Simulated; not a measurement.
# Re: other elements on the same sites

The structure type of Re is kept and its elements are changed: Re → Mo; Re → W. Wanted are volume, gap and formation energy of each.

Program: an electronic-structure code. Level of theory: DFT PBE, scalar-relativistic, plane waves, PAW. These are calculated values, not measurements.

1 further run of the same task is left out (set aside as unsound or not needed).

## Step 1: The system as given

Symmetry: P6_3/mmc, No. 194, hexagonal system. Conventional cell: a = 2.777 Å, b = 2.777 Å, c = 8.951 Å, α = 90.00°, β = 90.00°, γ = 120.00°. Re (site symmetry -3m) is surrounded by 12 Re at 2.75 to 2.78 Å. Re (site symmetry -6m2) has 12 Re at 2.75 to 2.78 Å as nearest neighbours.

Structure file:

```cif
data_structure
_symmetry_space_group_name_H-M 'P 1'
_symmetry_Int_Tables_number 1
_cell_length_a 2.7767
_cell_length_b 2.7767
_cell_length_c 8.9505
_cell_angle_alpha 90.000
_cell_angle_beta 90.000
_cell_angle_gamma 120.000
_cell_volume 59.76
loop_
_atom_site_label
_atom_site_type_symbol
_atom_site_fract_x
_atom_site_fract_y
_atom_site_fract_z
_atom_site_occupancy
Re1 Re 0.00000 0.00000 0.00000 1
Re2 Re 0.33333 0.66667 0.25000 1
Re3 Re 0.00000 0.00000 0.50000 1
Re4 Re 0.66667 0.33333 0.75000 1
```

It goes back to an entry of the Materials Project.

It is the result of an earlier relaxation at this level (volume 14.94 Å³/atom; gap on the mesh: none (metal)).

## Step 2: The substitution Re → Mo

The start of Mo: fractional positions of relaxed Re, cell scaled by 1.014, a guess from tabulated radii.

## Step 3: A first look at the start (Mo)

Input file input.yaml:

```yaml
crystal:
  lattice:
    - [2.8145256711, 0.0, 0.0]
    - [-1.4072628355, 2.4374507308, 0.0]
    - [0.0, 0.0, 9.0723962741]
  atoms:
    - { symbol: Mo, position: [0.0, 0.0, 0.0] }
    - { symbol: Mo, position: [0.3333333333, 0.6666666667, 0.25] }
    - { symbol: Mo, position: [0.0, 0.0, 0.5] }
    - { symbol: Mo, position: [0.6666666667, 0.3333333333, 0.75] }
basis:
  ecutwfc: 420
kpoints:
  mp_grid: { grid: [6, 6, 2] }
hamiltonian:
  xc: pbe
scf:
  occupations: { method: gaussian, width: 0.1 }
output:
  forces: true
  stress: true
  eigenvalues: true
```

Command:

```bash
$ dft run input.yaml --threads 1 --pin off --max-ram 2560MiB --backend cpu --events-out ev --progress --plain --runs-dir out
```

The program printed, shortened:

```text
Warning: RAYON_NUM_THREADS=1 ignored (pool sized by the plan → 1); use --threads N
[...]
Pseudopotentials: kind: paw
Pseudopotential: Mo, paw, valence charge 14, recommended cutoff 420 eV (normal), Mo.paw
Functional definition: PBE
[...]
Crystal: 4 atoms, lattice volume = 62.239 Å³
Basis set: ecut = 420 eV, 1231 PW (Γ), exchange–correlation on 40×40×128 points (8 copies of the dense FFT grid, shifted against one another)
Bands: 34, of which v1, the nominal top of the filled ones, is band 28 counted from 1 (27 counted from 0)
Symmetry: 24 space group operations
Space group: P63/mmc (ITA 194), of the structure as read, at distance tolerance 4.0e-5 Å
k-points: 14 of 72
[...]
SCF converged after 6 iterations
Free energy (F): -19822.315559 eV
[...]
E sigma→0 (E₀):  -19822.311472 eV
Entropy (-TS):   -0.008174 eV (-2.044 meV/atom)
Fermi energy:    20.775946 eV
[...]
--- Forces (eV/Å), atoms counted from 1 ---
  atom   1  Mo    -0.00000000    -0.00000000     0.00000000
  atom   2  Mo     0.00000000    -0.00000000     0.00000000
  atom   3  Mo     0.00000000     0.00000000     0.00000000
  atom   4  Mo     0.00000000     0.00000000    -0.00000000
[...]
--- Stress (GPa, compression-positive) ---
        6.228231       0.000000      -0.000000
       -0.000000       6.228231      -0.000000
       -0.000000      -0.000000       6.043709
  P = ⅓ Tr σ = 6.1667 GPa (61.667 kbar)
--- Band table (eV; the first three rows and the last of 14) ---
[...]
```

Run time: 1.4 s. Hardware: 1 thread of Arm Neoverse V1, shared host; peak memory 0.3 GiB.

The probe gives pressure 6.2 GPa, largest force 0.00 eV/Å, gap on this mesh none (metal). By this gap the next run takes a mesh of 18×18×6.

## Step 4: Relaxing cell and atoms (Mo)

Edit input.yaml of step 3 so:

```diff
@@ -13,3 +13,3 @@
 kpoints:
-  mp_grid: { grid: [6, 6, 2] }
+  mp_grid: { grid: [18, 18, 6] }
 hamiltonian:
@@ -22 +22,6 @@
   eigenvalues: true
+relax:
+  adjacent_minimum: "off"
+  f_tol: 0.01
+  max_steps: 60
+  cell: { stress_tol: 0.1 }
```

Command:

```bash
$ dft run input.yaml --threads 1 --pin off --max-ram 2560MiB --backend cpu --events-out ev --progress --plain --runs-dir out
```

The program printed:

```text
Warning: RAYON_NUM_THREADS=1 ignored (pool sized by the plan → 1); use --threads N
Engine: dft, aarch64-unknown-linux-gnu
[... 3 set-up lines as earlier in the session ...]
  parameter kappa = 0.804
  parameter beta = 0.06672455060314922
  exchange = pbe_x(kappa = kappa, mu = beta*pi^2/3)
  correlation = pbe_c(beta = beta)
Crystal: 4 atoms, lattice volume = 62.239 Å³
Basis set: ecut = 420 eV, 1231 PW (Γ), exchange–correlation on 40×40×128 points (8 copies of the dense FFT grid, shifted against one another)
Bands: 34, of which v1, the nominal top of the filled ones, is band 28 counted from 1 (27 counted from 0)
[... 2 set-up lines as earlier in the session ...]
k-points: 148 of 1944
Non-local potential: Mo, projectors of the file, l = 0: 3, l = 1: 2, l = 2: 2, l = 3: 1
PAW form: soft (Blöchl's): semilocal exchange-correlation on the pseudo side does not see the compensation charge
PAW one-centre angular grid: Mo, 590 points (default); XC on 64 Gauss nodes
Initial density: superposition of atomic densities (neutral atoms: chi_scale 0, normalization atom), corrected by the library's trained network
Initial wavefunctions: pseudopotential atomic-orbital guess
Functional: x = pbe(κ = 0.804, μ = 0.2195149727645171), c = pbe(β = 0.06672455060314922)
SCF iter   1: F=—  HF=-19822.304132 eV  |F-HF|=—  |Δ(HF+E_count)|=         —  Δρ=8.27e-3  dr2=6.24e-2  ethr=1.77e-3  ⟨swp⟩=5.0  Hψ=18497  notcnv=0
preconditioner: auto → Kerker (q_TF=auto, 2.681 Å⁻¹)  [metal: Δε(μ)=0.000 eV  Ē_g=4.033 eV  σ=0.100 eV  W_gap=0.00  n_scr=24 (ndim 8)  ℏωp=23.1 eV  f_vac=0.000  D(μ)=5.54/eV (n_scr^D=64)]
SCF iter   2: F=—  HF=-19822.296351 eV  |F-HF|=—  |Δ(HF+E_count)|=   7.78e-3  Δρ=4.41e-3  dr2=1.55e-2  ethr=1.11e-4  ⟨swp⟩=1.1  Hψ=6224  notcnv=0
SCF iter   3: F=—  HF=-19822.293410 eV  |F-HF|=—  |Δ(HF+E_count)|=   2.94e-3  Δρ=7.68e-4  dr2=3.07e-4  ethr=2.78e-5  ⟨swp⟩=2.1  Hψ=6509  notcnv=0
SCF iter   4: F=—  HF=-19822.293342 eV  |F-HF|=—  |Δ(HF+E_count)|=   6.77e-5  Δρ=1.09e-4  dr2=5.26e-6  ethr=5.48e-7  ⟨swp⟩=2.0  Hψ=6514  notcnv=0
SCF iter   5: F=—  HF=-19822.293351 eV  |F-HF|=—  |Δ(HF+E_count)|=   9.15e-6  Δρ=2.33e-5  dr2=2.85e-7  ethr=9.39e-9  ⟨swp⟩=2.4  Hψ=8147  notcnv=0
SCF iter   6: F=-19822.293351 eV  HF=-19822.293351 eV  |F-HF|=3.35e-10  |Δ(HF+E_count)|=   4.39e-8  Δρ=3.49e-6  dr2=4.25e-9  ethr=1.79e-10  ⟨swp⟩=6.2  Hψ=17858  notcnv=0
SCF 1 converged in 6 iterations: F = -19822.293351 eV  dr2 = 4.25e-9
relax step   1: F+E_penalty+E_count = -19822.29335090 eV  Δ(F+E_penalty+E_count) = +0.000e0 eV  max|allowed force component| = 2.429e-17 eV/Å  Δτ_max = 0.0000 Å  P = +6.858 GPa  Ω = 62.239 Å³  (6 SCF iters, dr2 threshold 1.00e-7 eV, accepted)
Crystal: 4 atoms, lattice volume = 67.599 Å³
Basis set: ecut = 420 eV, 1315 PW (Γ), exchange–correlation on 40×40×128 points (8 copies of the dense FFT grid, shifted against one another)
Initial density: handed on by an earlier stage of this run
Initial wavefunctions: those handed on with the density
iter 1 solved again at ethr=1.60e-5 eV; its pass at ethr=3.10e-3 eV (dr2=8.95e-3 eV) is discarded
SCF iter   1: F=—  HF=-19822.204135 eV  |F-HF|=—  |Δ(HF+E_count)|=         —  Δρ=5.50e-3  dr2=8.90e-3  ethr=1.60e-5  ⟨swp⟩=2.1  Hψ=28850  notcnv=0
preconditioner: auto → Kerker (q_TF=auto, 2.644 Å⁻¹)  [metal: Δε(μ)=0.005 eV  Ē_g=3.679 eV  σ=0.100 eV  W_gap=0.03  n_scr=24 (ndim 8)  ℏωp=22.1 eV  f_vac=0.000  D(μ)=6.88/eV (n_scr^D=78)]
SCF iter   2: F=—  HF=-19822.204953 eV  |F-HF|=—  |Δ(HF+E_count)|=   8.18e-4  Δρ=3.20e-3  dr2=3.20e-3  ethr=1.59e-5  ⟨swp⟩=1.0  Hψ=5032  notcnv=0
SCF iter   3: F=—  HF=-19822.205216 eV  |F-HF|=—  |Δ(HF+E_count)|=   2.63e-4  Δρ=3.12e-4  dr2=4.65e-5  ethr=5.71e-6  ⟨swp⟩=1.2  Hψ=5165  notcnv=0
SCF iter   4: F=—  HF=-19822.205267 eV  |F-HF|=—  |Δ(HF+E_count)|=   5.15e-5  Δρ=6.46e-5  dr2=1.63e-6  ethr=8.30e-8  ⟨swp⟩=2.5  Hψ=6745  notcnv=0
iter 5 did not close the SCF: its close was put off for the readings that it lacked (scf_convergence_deferred on its scf_iter line)
SCF iter   5: F=-19822.205267 eV  HF=-19822.205267 eV  |F-HF|=1.45e-8  |Δ(HF+E_count)|=   1.09e-7  Δρ=1.27e-5  dr2=7.22e-8  ethr=2.92e-9  ⟨swp⟩=2.4  Hψ=8295  notcnv=0
SCF iter   6: F=-19822.205267 eV  HF=-19822.205267 eV  |F-HF|=3.35e-10  |Δ(HF+E_count)|=   2.27e-9  Δρ=3.25e-6  dr2=4.40e-9  ethr=1.29e-10  ⟨swp⟩=2.4  Hψ=15476  notcnv=0
SCF 2 converged in 6 iterations: F = -19822.205267 eV  dr2 = 4.40e-9
relax step   2: F+E_penalty+E_count = -19822.20526712 eV  Δ(F+E_penalty+E_count) = +8.808e-2 eV  max|allowed force component| = 2.458e-17 eV/Å  Δτ_max = 0.0000 Å  P = -11.656 GPa  Ω = 67.599 Å³  energy of the carried Pulay correction = -1.388e-3 eV  (6 SCF iters, dr2 threshold 4.00e-7 eV, rejected (line search))
Crystal: 4 atoms, lattice volume = 64.098 Å³
Basis set: ecut = 420 eV, 1267 PW (Γ), exchange–correlation on 40×40×128 points (8 copies of the dense FFT grid, shifted against one another)
iter 1 solved again at ethr=2.91e-6 eV; its pass at ethr=3.10e-3 eV (dr2=1.63e-3 eV) is discarded
SCF iter   1: F=—  HF=-19822.339995 eV  |F-HF|=—  |Δ(HF+E_count)|=         —  Δρ=2.60e-3  dr2=1.63e-3  ethr=2.91e-6  ⟨swp⟩=2.1  Hψ=29227  notcnv=0
preconditioner: auto → Kerker (q_TF=auto, 2.668 Å⁻¹)  [metal: Δε(μ)=0.004 eV  Ē_g=3.916 eV  σ=0.100 eV  W_gap=0.02  n_scr=24 (ndim 8)  ℏωp=22.7 eV  f_vac=0.000  D(μ)=6.20/eV (n_scr^D=66)]
SCF iter   2: F=—  HF=-19822.340555 eV  |F-HF|=—  |Δ(HF+E_count)|=   5.60e-4  Δρ=1.57e-3  dr2=6.37e-4  ethr=2.90e-6  ⟨swp⟩=1.0  Hψ=5032  notcnv=0
SCF iter   3: F=—  HF=-19822.340793 eV  |F-HF|=—  |Δ(HF+E_count)|=   2.39e-4  Δρ=1.26e-4  dr2=7.24e-6  ethr=1.14e-6  ⟨swp⟩=1.0  Hψ=5032  notcnv=0
SCF iter   4: F=—  HF=-19822.340829 eV  |F-HF|=—  |Δ(HF+E_count)|=   3.58e-5  Δρ=1.47e-5  dr2=7.91e-8  ethr=1.29e-8  ⟨swp⟩=2.1  Hψ=7027  notcnv=0
SCF iter   5: F=—  HF=-19822.340829 eV  |F-HF|=—  |Δ(HF+E_count)|=   7.48e-8  Δρ=4.37e-6  dr2=6.66e-9  ethr=1.41e-10  ⟨swp⟩=2.0  Hψ=9214  notcnv=0
SCF iter   6: F=—  HF=-19822.340829 eV  |F-HF|=—  |Δ(HF+E_count)|=   2.56e-9  Δρ=8.85e-7  dr2=3.69e-10  ethr=1.19e-11  ⟨swp⟩=1.7  Hψ=7799  notcnv=0
SCF iter   7: F=-19822.340829 eV  HF=-19822.340829 eV  |F-HF|=0.00e0  |Δ(HF+E_count)|=  2.55e-11  Δρ=1.28e-7  dr2=9.10e-12  ethr=1.00e-12  ⟨swp⟩=4.3  Hψ=15731  notcnv=0
the search or the solves at the SCF's close seem to have found levels that the self-consistency loop had missed (the run counts 2). By its estimate they hold under 1e-12 electrons; where the run keeps them, the occupations were computed again with them
SCF 3 converged in 7 iterations: F = -19822.340829 eV  dr2 = 9.10e-12
relax step   3: F+E_penalty+E_count = -19822.34082888 eV  Δ(F+E_penalty+E_count) = -4.748e-2 eV  max|allowed force component| = 2.082e-17 eV/Å  Δτ_max = 0.0000 Å  P = -0.445 GPa  Ω = 64.098 Å³  energy of the carried Pulay correction = -4.944e-4 eV  (7 SCF iters, accepted)
[... 13 lines left out ...]
relax step   4: F+E_penalty+E_count = -19822.35143849 eV  Δ(F+E_penalty+E_count) = -1.061e-2 eV  max|allowed force component| = 2.486e-17 eV/Å  Δτ_max = 0.0000 Å  P = -1.025 GPa  Ω = 64.289 Å³  energy of the carried Pulay correction = -5.441e-4 eV  (6 SCF iters, dr2 threshold 4.00e-7 eV, accepted)
[... 13 lines left out ...]
relax step   5: F+E_penalty+E_count = -19822.38148763 eV  Δ(F+E_penalty+E_count) = -3.005e-2 eV  max|allowed force component| = 6.939e-18 eV/Å  Δτ_max = 0.0000 Å  P = -1.295 GPa  Ω = 64.487 Å³  energy of the carried Pulay correction = -5.945e-4 eV  (6 SCF iters, dr2 threshold 4.00e-7 eV, accepted)
[... 13 lines left out ...]
relax step   6: F+E_penalty+E_count = -19822.35195547 eV  Δ(F+E_penalty+E_count) = +2.953e-2 eV  max|allowed force component| = 3.123e-17 eV/Å  Δτ_max = 0.0000 Å  P = +1.165 GPa  Ω = 64.356 Å³  energy of the carried Pulay correction = -5.572e-4 eV  (6 SCF iters, dr2 threshold 4.00e-7 eV, rejected (line search))
[... 13 lines left out ...]
relax step   7: F+E_penalty+E_count = -19822.39797545 eV  Δ(F+E_penalty+E_count) = -1.649e-2 eV  max|allowed force component| = 3.614e-18 eV/Å  Δτ_max = 0.0000 Å  P = +0.398 GPa  Ω = 64.134 Å³  energy of the carried Pulay correction = -5.012e-4 eV  (7 SCF iters, accepted)
[... 11 lines left out ...]
relax step   8: F+E_penalty+E_count = -19822.40062488 eV  Δ(F+E_penalty+E_count) = -2.649e-3 eV  max|allowed force component| = 5.493e-18 eV/Å  Δτ_max = 0.0000 Å  P = -0.163 GPa  Ω = 64.361 Å³  energy of the carried Pulay correction = -5.603e-4 eV  (6 SCF iters, dr2 threshold 4.00e-7 eV, accepted)
[... 13 lines left out ...]
relax step   9: F+E_penalty+E_count = -19822.40067515 eV  Δ(F+E_penalty+E_count) = -5.027e-5 eV  max|allowed force component| = 8.963e-18 eV/Å  Δτ_max = 0.0000 Å  P = -0.009 GPa  Ω = 64.314 Å³  energy of the carried Pulay correction = -5.480e-4 eV  (6 SCF iters, dr2 threshold 1.55e-7 eV, accepted)
Basis set: ecut = 420 eV, 1281 PW (Γ), exchange–correlation on 40×40×144 points (8 copies of the dense FFT grid, shifted against one another)
Initial wavefunctions: pseudopotential atomic-orbital guess (no wavefunctions were taken with the density)
iter 1 solved again at ethr=1.30e-8 eV; its pass at ethr=3.10e-3 eV (dr2=7.29e-6 eV) is discarded
SCF iter   1: F=—  HF=-19822.401332 eV  |F-HF|=—  |Δ(HF+E_count)|=         —  Δρ=1.93e-4  dr2=2.03e-6  ethr=1.30e-8  ⟨swp⟩=3.3  Hψ=32726  notcnv=0
preconditioner: auto → Kerker (q_TF=auto, 2.666 Å⁻¹)  [metal: Δε(μ)=0.002 eV  Ē_g=3.926 eV  σ=0.100 eV  W_gap=0.01  n_scr=14 (ndim 8)  ℏωp=22.7 eV  f_vac=0.000  D(μ)=5.12/eV (n_scr^D=64)]
SCF iter   2: F=—  HF=-19822.401345 eV  |F-HF|=—  |Δ(HF+E_count)|=   1.27e-5  Δρ=9.91e-5  dr2=5.15e-7  ethr=3.62e-9  ⟨swp⟩=1.0  Hψ=5032  notcnv=0
SCF iter   3: F=—  HF=-19822.401350 eV  |F-HF|=—  |Δ(HF+E_count)|=   5.50e-6  Δρ=5.10e-6  dr2=3.48e-9  ethr=9.19e-10  ⟨swp⟩=2.9  Hψ=9363  notcnv=0
iter 4 did not close the SCF: its close was put off for the readings that it lacked (scf_convergence_deferred on its scf_iter line)
SCF iter   4: F=-19822.401350 eV  HF=-19822.401350 eV  |F-HF|=4.37e-11  |Δ(HF+E_count)|=   4.53e-9  Δρ=4.09e-7  dr2=4.32e-11  ethr=6.22e-12  ⟨swp⟩=2.4  Hψ=8174  notcnv=0
iter 5 did not close the SCF: its close was put off for the readings that it lacked (scf_convergence_deferred on its scf_iter line)
SCF iter   5: F=-19822.401350 eV  HF=-19822.401350 eV  |F-HF|=0.00e0  |Δ(HF+E_count)|=  5.09e-11  Δρ=9.04e-8  dr2=3.67e-12  ethr=1.00e-12  ⟨swp⟩=1.0  Hψ=5032  notcnv=0
iter 6 did not close the SCF: its close was put off for the readings that it lacked (scf_convergence_deferred on its scf_iter line)
SCF iter   6: F=-19822.401350 eV  HF=-19822.401350 eV  |F-HF|=3.64e-12  |Δ(HF+E_count)|=  3.64e-12  Δρ=1.33e-8  dr2=6.37e-14  ethr=1.00e-12  ⟨swp⟩=1.0  Hψ=5032  notcnv=0
iter 7 did not close the SCF: its close was put off for the readings that it lacked (scf_convergence_deferred on its scf_iter line)
SCF iter   7: F=-19822.401350 eV  HF=-19822.401350 eV  |F-HF|=0.00e0  |Δ(HF+E_count)|=    0.00e0  Δρ=2.40e-9  dr2=2.51e-15  ethr=1.00e-12  ⟨swp⟩=1.0  Hψ=5032  notcnv=0
SCF iter   8: F=-19822.401350 eV  HF=-19822.401350 eV  |F-HF|=3.64e-12  |Δ(HF+E_count)|=  3.64e-12  Δρ=5.65e-10  dr2=1.74e-16  ethr=1.00e-12  ⟨swp⟩=1.0  Hψ=10656  notcnv=0
SCF 10 converged in 8 iterations: F = -19822.401350 eV  dr2 = 1.74e-16
relax step  10: F+E_penalty+E_count = -19822.40135012 eV  Δ(F+E_penalty+E_count) = -6.750e-4 eV  max|allowed force component| = 1.156e-17 eV/Å  Δτ_max = 0.0000 Å  P = -0.004 GPa  Ω = 64.314 Å³  stress off target by 2.04e-2 GPa  SCF on the basis re-selected at this cell (its energy is not comparable with the rows above)  (8 SCF iters)
basis re-selected at this cell: Δ(F+E_penalty+E_count) = -6.750e-4 eV, ΔP = +0.006 GPa vs the last step (what re-selecting the basis moved, of the pressure what is left beyond the Pulay correction that the steps carried, after the strain that the cell walked since its last selection, with what the two solves' SCF thresholds leave and, on support functions, any second-order correction that the steps lacked; it is no measure of the basis error at this ecutwfc). The dense FFT grid was sized anew with the basis: this SCF ran on 20×20×72 points, the steps before it on 20×20×64, so part of this shift can come from that change (see relax.cell in the input reference). This SCF's stress stands 2.04e-2 GPa from its target on what of the cell is left free (relax.cell.stress_tol is 1.00e-1 GPa) and its largest allowed force component is 1.16e-17 eV/Å (relax.f_tol is 1.00e-2 eV/Å): within both
SCF converged after 8 iterations
Free energy (F): -19822.401350 eV
Harris-Foulkes:  -19822.401350 eV  (|F-HF|=3.64e-12)
Internal energy: -19822.375735 eV  (E = F + TS)
E sigma→0 (E₀):  -19822.388543 eV
Entropy (-TS):   -0.025615 eV (-6.404 meV/atom)
Fermi energy:    20.101346 eV
--- Per-component energies (eV) ---
  E_band       = -249.646378
  E_kinetic    = 1763.079650
  E_local      = -3235.612555  (includes V_loc(G=0)·N_el)
  E_nonlocal   = 572.701136
  E_hartree    = 1070.617442
  E_xc         = -732.987910
  E_vxc        = -914.749376  (∫ρ·V_xc dr)
  E_paw        = -12805.395283  (= ΣΔE_a)
  E_vpaw       = -576.300277  (= ΣTr[D̂ρ^β])
  E_aug_tail   = 0.000162  (compensation charges beyond the density's cutoff)
  E_ewald      = -6454.778376
  E_smearing   = -0.025615  (= −TS)
  E_closure    = 0.000000  (closes the sum)
  Σ components = -19822.401350   (vs F -19822.401350, Δ=0.00e0)
--- Forces (eV/Å), atoms counted from 1 ---
  atom   1  Mo     0.00000000     0.00000000     0.00000000
  atom   2  Mo     0.00000000     0.00000000    -0.00000000
  atom   3  Mo     0.00000000     0.00000000    -0.00000000
  atom   4  Mo    -0.00000000    -0.00000000     0.00000000
  max |Σ_I F_I| component: 1.73e-18 eV/Å
--- Stress (GPa, compression-positive) ---
       -0.015493       0.000000       0.000000
        0.000000      -0.015493       0.000000
        0.000000       0.000000       0.020392
  P = ⅓ Tr σ = -0.0035 GPa (-0.035 kbar)
--- Band table (eV; the first three rows and the last of 148) ---
  k-point 0: bands = ["-40.7255", "-40.6542", "-40.6294", "-40.5567", "-15.2945", "-14.7721", "-14.7556", "-14.2024", "-14.0989", "-14.0989", "-14.0538", "-14.0538", "-14.0274", "-14.0274", "-13.9818", "-13.9818", "13.3035", "15.0138", "15.0200", "15.4266", "18.3045", "18.3314", "18.5725", "19.3409", "19.3409", "19.4670", "19.4670", "19.7117", "19.7117", "19.8718", "19.8718", "20.8628", "21.6970", "21.6970"]
  k-point 1: bands = ["-40.7227", "-40.6667", "-40.6169", "-40.5596", "-15.2768", "-14.9041", "-14.6215", "-14.2220", "-14.0970", "-14.0970", "-14.0604", "-14.0604", "-14.0208", "-14.0208", "-13.9837", "-13.9837", "13.3680", "14.6431", "15.2835", "15.4342", "18.2241", "18.5438", "18.6024", "19.3558", "19.3558", "19.4750", "19.4750", "19.6995", "19.6995", "19.8485", "19.8485", "20.6961", "21.7371", "21.7371"]
  k-point 2: bands = ["-40.7146", "-40.6852", "-40.5981", "-40.5680", "-15.2250", "-15.0328", "-14.4872", "-14.2796", "-14.0915", "-14.0915", "-14.0720", "-14.0720", "-14.0091", "-14.0091", "-13.9893", "-13.9893", "13.5568", "14.2326", "15.4190", "15.4511", "18.2608", "18.4652", "19.0779", "19.3966", "19.3966", "19.4802", "19.4802", "19.6882", "19.6882", "19.7894", "19.7894", "20.2544", "21.8455", "21.8455"]
  k-point 147: bands = ["-40.4380", "-40.4380", "-40.4130", "-40.4130", "-15.0307", "-15.0307", "-14.9896", "-14.9896", "-14.8731", "-14.8731", "-14.8383", "-14.8383", "-14.4483", "-14.4483", "-14.4447", "-14.4447", "16.5849", "16.5849", "17.3499", "17.3499", "17.7433", "17.7433", "17.7633", "17.7633", "18.8942", "18.8942", "18.8961", "18.8961", "20.5005", "20.5005", "21.3030", "21.3030", "23.1935", "23.1935"]
--- Relaxed structure (9 steps of the walk, 7 accepted, 1 SCFs on fresh bases) ---
  F+E_penalty+E_count = -19822.40135012 eV   max|allowed force component| = 1.156e-17 eV/Å   (the final SCF, on the basis selected at the relaxed cell)
  cell:  # Å, volume = 64.3142 Å³
    - [2.768667938225037, -2.8397218237300812e-11, -2.75460954464381e-29]
    - [-1.384333969087926, 2.3977367691605656, 2.325574609850495e-18]
    - [-1.1435879943071269e-32, 8.655983958536516e-18, 9.688012007370329]
  atoms:
    - { symbol: Mo, position: [-5.5667594396434114e-36, -1.327190089464494e-35, -1.4730202635231224e-51] }
    - { symbol: Mo, position: [0.3333333333333334, 0.6666666666666667, 0.25] }
    - { symbol: Mo, position: [-1.925929944387236e-34, 0.0, 0.5] }
    - { symbol: Mo, position: [0.6666666666666669, 0.3333333333333333, 0.75] }
```

Wall time 2.6 min (1 thread of Arm Neoverse V1, shared host); peak memory 0.49 GiB.

The steps of the relaxation:

| step | E - E(step 1) (eV/cell) | largest force component (eV/Å) | pressure (GPa) | volume (Å³) |
| --- | --- | --- | --- | --- |
| 1 | 0.0000 | 0.0000 | 6.86 | 62.24 |
| 2 | 0.0881 | 0.0000 | -11.66 | 67.60 |
| 3 | -0.0475 | 0.0000 | -0.44 | 64.10 |
| 4 | -0.0581 | 0.0000 | -1.02 | 64.29 |
| 5 | -0.0881 | 0.0000 | -1.29 | 64.49 |
| 6 | -0.0586 | 0.0000 | 1.16 | 64.36 |
| 7 | -0.1046 | 0.0000 | 0.40 | 64.13 |
| 8 | -0.1073 | 0.0000 | -0.16 | 64.36 |
| 9 | -0.1073 | 0.0000 | -0.01 | 64.31 |
| 10 | -0.1080 | 0.0000 | 0.00 | 64.31 |

Step 1 is the start. Step 10 repeats the geometry before it on a plane-wave basis chosen anew for that cell, so its energy need not be comparable with the rows above. Steps 2, 6 were tried and not accepted.

|  | before | after | change |
| --- | --- | --- | --- |
| a (Å) | 2.815 | 2.769 | -1.6 % |
| b (Å) | 2.815 | 2.769 | -1.6 % |
| c (Å) | 9.072 | 9.688 | +6.8 % |
| volume (Å³/atom) | 15.56 | 16.08 | +3.3 % |
| shortest distance (Å) | 2.790 | 2.769 | -0.8 % |
| space group (0.01 Å) | P6_3/mmc | P6_3/mmc | same |

The run keeps the 24 symmetry operations of the start, so it could not have lowered the symmetry.

(Part 1 of 4 ends here.)
